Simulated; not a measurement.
**CH3ClO3W: one molecule under many settings**

Aim: run CH3ClO3W under a spread of inputs, and see what each costs and gives.

The runs use an electronic-structure code, Gaussian basis; the settings change from run to run.

**1. The molecule**

The geometry comes from an earlier relaxation with PBE0-D4 in a triple-zeta def2 set; it is a stationary point, not always the lowest conformer. W takes a core potential in def2 sets; no spin-orbit term is included.

SMILES `C[O][W](=[O])(=[O])[Cl]`, 9 atoms, charge 0, spin multiplicity 1.

Atoms are counted from 1 here; the program's logs count them from 0.

Bond lengths: C1–O2 1.407 Å, C1–H7 1.091 Å, C1–H8 1.092 Å, C1–H9 1.092 Å, O2–W3 1.843 Å, W3–O4 1.701 Å, W3–O5 1.701 Å, W3–Cl6 2.272 Å. Angles: O2–C1–H7 108.2°, O2–C1–H8 110.0°, O2–C1–H9 109.9°, H7–C1–H8 109.4°, H7–C1–H9 109.4°, H8–C1–H9 109.8°, C1–O2–W3 146.2°, O2–W3–O4 109.3°, O2–W3–O5 109.3°, O2–W3–Cl6 111.3°, O4–W3–O5 106.8°, O4–W3–Cl6 110.0°, O5–W3–Cl6 110.0°.

**2. B97M-V/def2-SVPD**

in.yaml reads:

```yaml
crystal:
  periodic: [false, false, false]
  atoms:
    - {symbol: C, position_ang: [0.131665, -1.237515, 1.063711]}
    - {symbol: O, position_ang: [-0.241727, -0.006030, 0.495944]}
    - {symbol: W, position_ang: [-0.110255, 1.110226, -0.964138]}
    - {symbol: O, position_ang: [-0.641207, 0.283086, -2.352460]}
    - {symbol: O, position_ang: [1.523816, 1.505597, -1.223612]}
    - {symbol: Cl, position_ang: [-1.332138, 3.003405, -0.670716]}
    - {symbol: H, position_ang: [-0.342158, -1.319198, 2.043248]}
    - {symbol: H, position_ang: [-0.204864, -2.059330, 0.427672]}
    - {symbol: H, position_ang: [1.216869, -1.280242, 1.180351]}
basis:
  gaussian: {orbitals: def2-SVPD}
hamiltonian: {xc: {name: B97M-V}}
output: {forces: true}
```

Launch:

```
$ dft run in.yaml --threads 4 --pin off --events-out ev --progress --plain --max-ram 11315MiB
```

Log (excerpt; [...] marks lines left out):

```text
Functional definition: B97M-V
  name "B97M-V"
  cite "Mardirossian & Head-Gordon, J. Chem. Phys. 142, 074111 (2015) doi:10.1063/1.4907719"
  cite "Becke, J. Chem. Phys. 107, 8554 (1997) doi:10.1063/1.475007"
  cite "Vydrov & Van Voorhis, J. Chem. Phys. 133, 244103 (2010) doi:10.1063/1.3521275"
  # Of w^i u^j: cxij and so on, Table III.
[...]
  gx(w, u) = cx00 + cx01*u + cx02*u^2 + (cx10 + cx11*u)*w
  gss(w, u) = css00 + css02*u^2 + css10*w + (css32*w^3 + css42*w^4)*u^2
  gos(w, u) = cos00 + cos01*u + cos03*u^3 + cos10*w + cos32*w^3*u^2
[...]
      + integral(e_c_pw_mod_opposite_spin*gos(b97_w_opposite, b97_u_opposite)) + vv10(b, c)
1508 factors; their error is unknown
[...]
mean field -21566.37936212 eV, -792.5498233411 hartree, gradient 5.2e-5 eV, S^2 0.000000; 0 other end points of the search recorded, 0 dependent functions left out
[...]
reference -21566.37944091 eV, -792.5498262365 hartree; 32, 32 occupied and 143, 143 virtual orbitals, 1508 factors
Total energy: -21566.37944091 eV, -792.5498262365 hartree
Atom 0 at     0.131665    -1.237515     1.063711 Å, force    -0.037258     0.098301    -0.031648 eV/Å
Atom 1 at    -0.241727    -0.006030     0.495944 Å, force    -0.013807    -0.381271     0.438583 eV/Å
Atom 2 at    -0.110255     1.110226    -0.964138 Å, force    -0.223874     0.217840     0.194679 eV/Å
Atom 3 at    -0.641207     0.283086    -2.352460 Å, force    -0.167940    -0.358946    -0.578430 eV/Å
Atom 4 at     1.523816     1.505597    -1.223612 Å, force     0.676864     0.118846    -0.137938 eV/Å
Atom 5 at    -1.332138     3.003405    -0.670716 Å, force    -0.267219     0.414969     0.063057 eV/Å
Atom 6 at    -0.342158    -1.319198     2.043248 Å, force    -0.021533    -0.023900     0.066374 eV/Å
Atom 7 at    -0.204864    -2.059330     0.427672 Å, force    -0.017720    -0.067129    -0.031616 eV/Å
Atom 8 at     1.216869    -1.280242     1.180351 Å, force     0.072488    -0.018710     0.016939 eV/Å
Dipole moment:    -0.108796    -0.451055     0.681795 e Å
```

It took 9.5 s on 4 threads of Arm Neoverse V2, shared host; peak memory 0.36 GiB.

Largest force 0.701 eV/Å, dipole 3.96 D.

**3. BHLYP/ANO-RCC-VTZP**

Options: charge -1, multiplicity 2, atoms shaken by 0.15 Å.

in.yaml reads:

```yaml
crystal:
  periodic: [false, false, false]
  atoms:
    - {symbol: C, position_ang: [-0.156264, -1.285183, 1.351591]}
    - {symbol: O, position_ang: [-0.265129, 0.164813, 0.450752]}
    - {symbol: W, position_ang: [0.146680, 1.045908, -0.987413]}
    - {symbol: O, position_ang: [-0.461162, 0.151538, -2.361209]}
    - {symbol: O, position_ang: [1.233164, 1.596134, -1.282603]}
    - {symbol: Cl, position_ang: [-1.173591, 2.727187, -0.709263]}
    - {symbol: H, position_ang: [-0.130898, -1.191350, 2.009207]}
    - {symbol: H, position_ang: [-0.206684, -2.176811, 0.285251]}
    - {symbol: H, position_ang: [1.356432, -1.308955, 0.966679]}
basis:
  gaussian: {orbitals: ANO-RCC-VTZP}
total_charge: -1
magnetization: {spin_polarized: true, initial_magnetization: 1}
hamiltonian: {xc: {name: BHLYP}}
```

Same command.

Log:

```text
Functional definition: BHLYP
  name "BHLYP"
  cite "Becke, J. Chem. Phys. 98, 1372 (1993) doi:10.1063/1.464304"
  cite "Becke, Phys. Rev. A 38, 3098 (1988) doi:10.1103/PhysRevA.38.3098"
  cite "Lee, Yang & Parr, Phys. Rev. B 37, 785 (1988) doi:10.1103/PhysRevB.37.785"
  parameter a = 0.5
  exchange = (1 - a)*b88_x + a*exact_x
  correlation = lyp_c
2969 factors; their error is unknown
mean field evaluation 1: about -459089.2759 eV, gradient 6.6e1 eV
mean field evaluation 2: about -459038.2636 eV, gradient 1.5e2 eV
mean field evaluation 4: about -459103.9779 eV, gradient 9.5e0 eV
mean field evaluation 8: about -459104.4603 eV, gradient 8.6e-1 eV
mean field evaluation 16: about -459104.6014 eV, gradient 1.3e-1 eV
mean field evaluation 32: about -459105.7990 eV, gradient 4.7e-4 eV
mean field -459105.79901880 eV, -16871.8269208534 hartree, gradient 2.1e-5 eV, S^2 0.754242; 4 other end points of the search recorded, 0 dependent functions left out
reference -459105.79920654 eV, -16871.8269277526 hartree; 63, 62 occupied and 237, 238 virtual orbitals, 2969 factors
Total energy: -459105.79920654 eV, -16871.8269277526 hartree
Relativity: scalar
```

Run time: 72 s. Hardware: 4 threads of Arm Neoverse V2, shared host; peak memory 2.9 GiB.

⟨S²⟩ 0.754.

**4. CAM-B3LYP/def2-SVP**

Set apart from the defaults: atoms shaken by 0.08 Å, finite nuclei, the search for lower states set to full.

in.yaml reads:

```yaml
crystal:
  periodic: [false, false, false]
  atoms:
    - {symbol: C, position_ang: [0.013785, -1.281145, 1.044117]}
    - {symbol: O, position_ang: [-0.237056, -0.080870, 0.525781]}
    - {symbol: W, position_ang: [-0.061979, 1.208565, -1.151589]}
    - {symbol: O, position_ang: [-0.616696, 0.152395, -2.411649]}
    - {symbol: O, position_ang: [1.544034, 1.606049, -1.268939]}
    - {symbol: Cl, position_ang: [-1.333748, 3.107382, -0.676758]}
    - {symbol: H, position_ang: [-0.246242, -1.192991, 1.999065]}
    - {symbol: H, position_ang: [-0.349890, -2.000169, 0.393862]}
    - {symbol: H, position_ang: [1.207359, -1.286082, 1.199188]}
basis:
  gaussian: {orbitals: def2-SVP, nuclear_model: gaussian}
hamiltonian: {xc: {name: CAM-B3LYP}}
scf: {lower_state_search: full}
```

The command is unchanged.

Log (excerpt; [...] marks lines left out):

```text
Functional definition: CAM-B3LYP
  name "CAM-B3LYP"
  cite "Yanai, Tew & Handy, Chem. Phys. Lett. 393, 51 (2004) doi:10.1016/j.cplett.2004.06.011"
  cite "Iikura, Tsuneda, Yanai & Hirao, J. Chem. Phys. 115, 3540 (2001) doi:10.1063/1.1383587"
  cite "Becke, Phys. Rev. A 38, 3098 (1988) doi:10.1103/PhysRevA.38.3098"
  cite "Lee, Yang & Parr, Phys. Rev. B 37, 785 (1988) doi:10.1103/PhysRevB.37.785"
  cite "Vosko, Wilk & Nusair, Can. J. Phys. 58, 1200 (1980) doi:10.1139/p80-159"
[...]
  # Exact exchange under (alpha + beta erf(omega r))/r, Becke's under what is left of 1/r.
[...]
1314 factors; their error is unknown
312 factors; integrals over basis functions are off by at most 4.4e-5 eV
[...]
mean field -21565.13964501 eV, -792.5042645774 hartree, gradient 4.0e-5 eV, S^2 0.000000; 4 other end points of the search recorded, 0 dependent functions left out
reference -21565.13979311 eV, -792.5042700200 hartree; 32, 32 occupied and 89, 89 virtual orbitals, 1314 factors
Total energy: -21565.13979311 eV, -792.5042700200 hartree
```

Wall time 4.1 s (4 threads of Arm Neoverse V2, shared host); peak memory 0.4 GiB.

**5. wPBEh/def2-TZVPP**

This run has finite nuclei, the search for lower states set to light.

in.yaml reads:

```yaml
crystal:
  periodic: [false, false, false]
  atoms:
    - {symbol: C, position_ang: [0.131665, -1.237515, 1.063711]}
    - {symbol: O, position_ang: [-0.241727, -0.006030, 0.495944]}
    - {symbol: W, position_ang: [-0.110255, 1.110226, -0.964138]}
    - {symbol: O, position_ang: [-0.641207, 0.283086, -2.352460]}
    - {symbol: O, position_ang: [1.523816, 1.505597, -1.223612]}
    - {symbol: Cl, position_ang: [-1.332138, 3.003405, -0.670716]}
    - {symbol: H, position_ang: [-0.342158, -1.319198, 2.043248]}
    - {symbol: H, position_ang: [-0.204864, -2.059330, 0.427672]}
    - {symbol: H, position_ang: [1.216869, -1.280242, 1.180351]}
basis:
  gaussian: {orbitals: def2-TZVPP, nuclear_model: gaussian}
hamiltonian: {xc: {name: wPBEh}}
scf: {lower_state_search: light}
output: {forces: true}
```

The command is unchanged.

Log (excerpt; [...] marks lines left out):

```text
Functional definition: wPBEh
  name "wPBEh"
  cite "Heyd, Scuseria & Ernzerhof, J. Chem. Phys. 118, 8207 (2003) doi:10.1063/1.1564060"
  cite "Krukau, Vydrov, Izmaylov & Scuseria, J. Chem. Phys. 125, 224106 (2006) doi:10.1063/1.2404663"
  cite "Heyd & Scuseria, J. Chem. Phys. 120, 7274 (2004) doi:10.1063/1.1668634"
  cite "Ernzerhof & Perdew, J. Chem. Phys. 109, 3313 (1998) doi:10.1063/1.476928"
  cite "Perdew, Burke & Ernzerhof, Phys. Rev. Lett. 77, 3865 (1996) doi:10.1103/PhysRevLett.77.3865"
  parent pbe
[...]
1535 factors; their error is unknown
113 factors; integrals over basis functions are off by at most 3.0e-7 eV
[...]
mean field -21573.60123840 eV, -792.8152223992 hartree, gradient 1.9e-5 eV, S^2 0.000000; 0 other end points of the search recorded, 0 dependent functions left out
[...]
reference -21573.60128349 eV, -792.8152240561 hartree; 32, 32 occupied and 232, 232 virtual orbitals, 1535 factors
Total energy: -21573.60128349 eV, -792.8152240561 hartree
Atom 0 at     0.131665    -1.237515     1.063711 Å, force     0.005813    -0.047532     0.036636 eV/Å
Atom 1 at    -0.241727    -0.006030     0.495944 Å, force     0.001326    -0.001634    -0.000193 eV/Å
Atom 2 at    -0.110255     1.110226    -0.964138 Å, force     0.066563    -0.033886    -0.090145 eV/Å
Atom 3 at    -0.641207     0.283086    -2.352460 Å, force     0.008472     0.021979     0.035496 eV/Å
Atom 4 at     1.523816     1.505597    -1.223612 Å, force    -0.041358    -0.005695     0.009762 eV/Å
Atom 5 at    -1.332138     3.003405    -0.670716 Å, force    -0.035930     0.054063     0.010255 eV/Å
Atom 6 at    -0.342158    -1.319198     2.043248 Å, force     0.019484    -0.005811    -0.029419 eV/Å
Atom 7 at    -0.204864    -2.059330     0.427672 Å, force     0.013514     0.023719     0.027159 eV/Å
Atom 8 at     1.216869    -1.280242     1.180351 Å, force    -0.037883    -0.005203     0.000450 eV/Å
Dipole moment:    -0.127016    -0.430915     0.694721 e Å
```

It took 5.5 s on 4 threads of Arm Neoverse V2, shared host; peak memory 0.88 GiB.

Largest force 0.117 eV/Å, dipole 3.97 D.

**6. revPBE/def2-TZVPD**

in.yaml, as its differences from that of step 5:

```diff
@@ -13,5 +13,4 @@
 basis:
-  gaussian: {orbitals: def2-TZVPP, nuclear_model: gaussian}
-hamiltonian: {xc: {name: wPBEh}}
-scf: {lower_state_search: light}
+  gaussian: {orbitals: def2-TZVPD}
+hamiltonian: {xc: {name: revPBE}}
 output: {forces: true}
```

The command is unchanged.

Log (excerpt; [...] marks lines left out):

```text
Functional definition: revPBE
  name "revPBE"
  cite "Zhang & Yang, Phys. Rev. Lett. 80, 890 (1998) doi:10.1103/PhysRevLett.80.890"
  cite "Perdew, Burke & Ernzerhof, Phys. Rev. Lett. 77, 3865 (1996) doi:10.1103/PhysRevLett.77.3865"
[...]
1505 factors; their error is unknown
[...]
mean field -21582.55165443 eV, -793.1441441213 hartree, gradient 1.0e-5 eV, S^2 0.000000; 0 other end points of the search recorded, 0 dependent functions left out
[...]
reference -21582.55174746 eV, -793.1441475400 hartree; 32, 32 occupied and 241, 241 virtual orbitals, 1505 factors
Total energy: -21582.55174746 eV, -793.1441475400 hartree
Atom 0 at     0.131665    -1.237515     1.063711 Å, force     0.089607    -0.284204     0.122302 eV/Å
Atom 1 at    -0.241727    -0.006030     0.495944 Å, force    -0.229647     0.025047     0.436384 eV/Å
Atom 2 at    -0.110255     1.110226    -0.964138 Å, force    -0.764126     0.625848     0.786477 eV/Å
Atom 3 at    -0.641207     0.283086    -2.352460 Å, force    -0.451290    -0.774721    -1.303081 eV/Å
Atom 4 at     1.523816     1.505597    -1.223612 Å, force     1.521130     0.338843    -0.274700 eV/Å
Atom 5 at    -1.332138     3.003405    -0.670716 Å, force    -0.262486     0.414427     0.054811 eV/Å
Atom 6 at    -0.342158    -1.319198     2.043248 Å, force    -0.119532    -0.046522     0.275470 eV/Å
Atom 7 at    -0.204864    -2.059330     0.427672 Å, force    -0.081354    -0.252780    -0.149247 eV/Å
Atom 8 at     1.216869    -1.280242     1.180351 Å, force     0.297698    -0.045940     0.051584 eV/Å
Dipole moment:    -0.108541    -0.436768     0.666237 e Å
```

Run time: 3.7 s. Hardware: 4 threads of Arm Neoverse V2, shared host; peak memory 0.42 GiB.

Largest force 1.582 eV/Å, dipole 3.86 D.

[end of part 1 of 2]
